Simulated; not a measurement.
TaCo:

```
Ta Co
1.0
     3.06840    0.00000    0.00000
     0.00000    3.06840    0.00000
     0.00000    0.00000    3.06840
Ta Co
1 1
Cartesian
  0.0000 0.0000 0.0000
  1.5342 1.5342 1.5342
```

The cell comes from a database or a generator and needn't be the stable form of this composition.

Base run:

```yaml
Program: an electronic-structure code
Functional: PBEsol
Potentials_or_basis: all-electron LAPW, scalar-relativistic
Cutoff: 289 eV
Density_cutoff: 1156 eV
Basis_error_allowed: 0.001 eV/atom
k_mesh: 9 × 9 × 9
Occupations: fermi-dirac, width 0.05 eV
Spin: collinear spin, ferromagnetic start
Starting_moments: "[0.0, 2.0] μB"
```

Its results: pressure -5.8 GPa.

The run is repeated on the same cell with these changes: spin from collinear spin, ferromagnetic start to no spin polarisation. What comes out?

Pressure -10.2 GPa.

Not every run made on this cell is shown here.

Wall-clock times with 2 atoms in the input: PBEsol single point, 8.6 s; PBEsol band structure, 30 s. They ran on 2 threads of Arm Neoverse V2. This isn't a like-for-like benchmark. The hosts were shared, so the times are rough. The program was a development build.
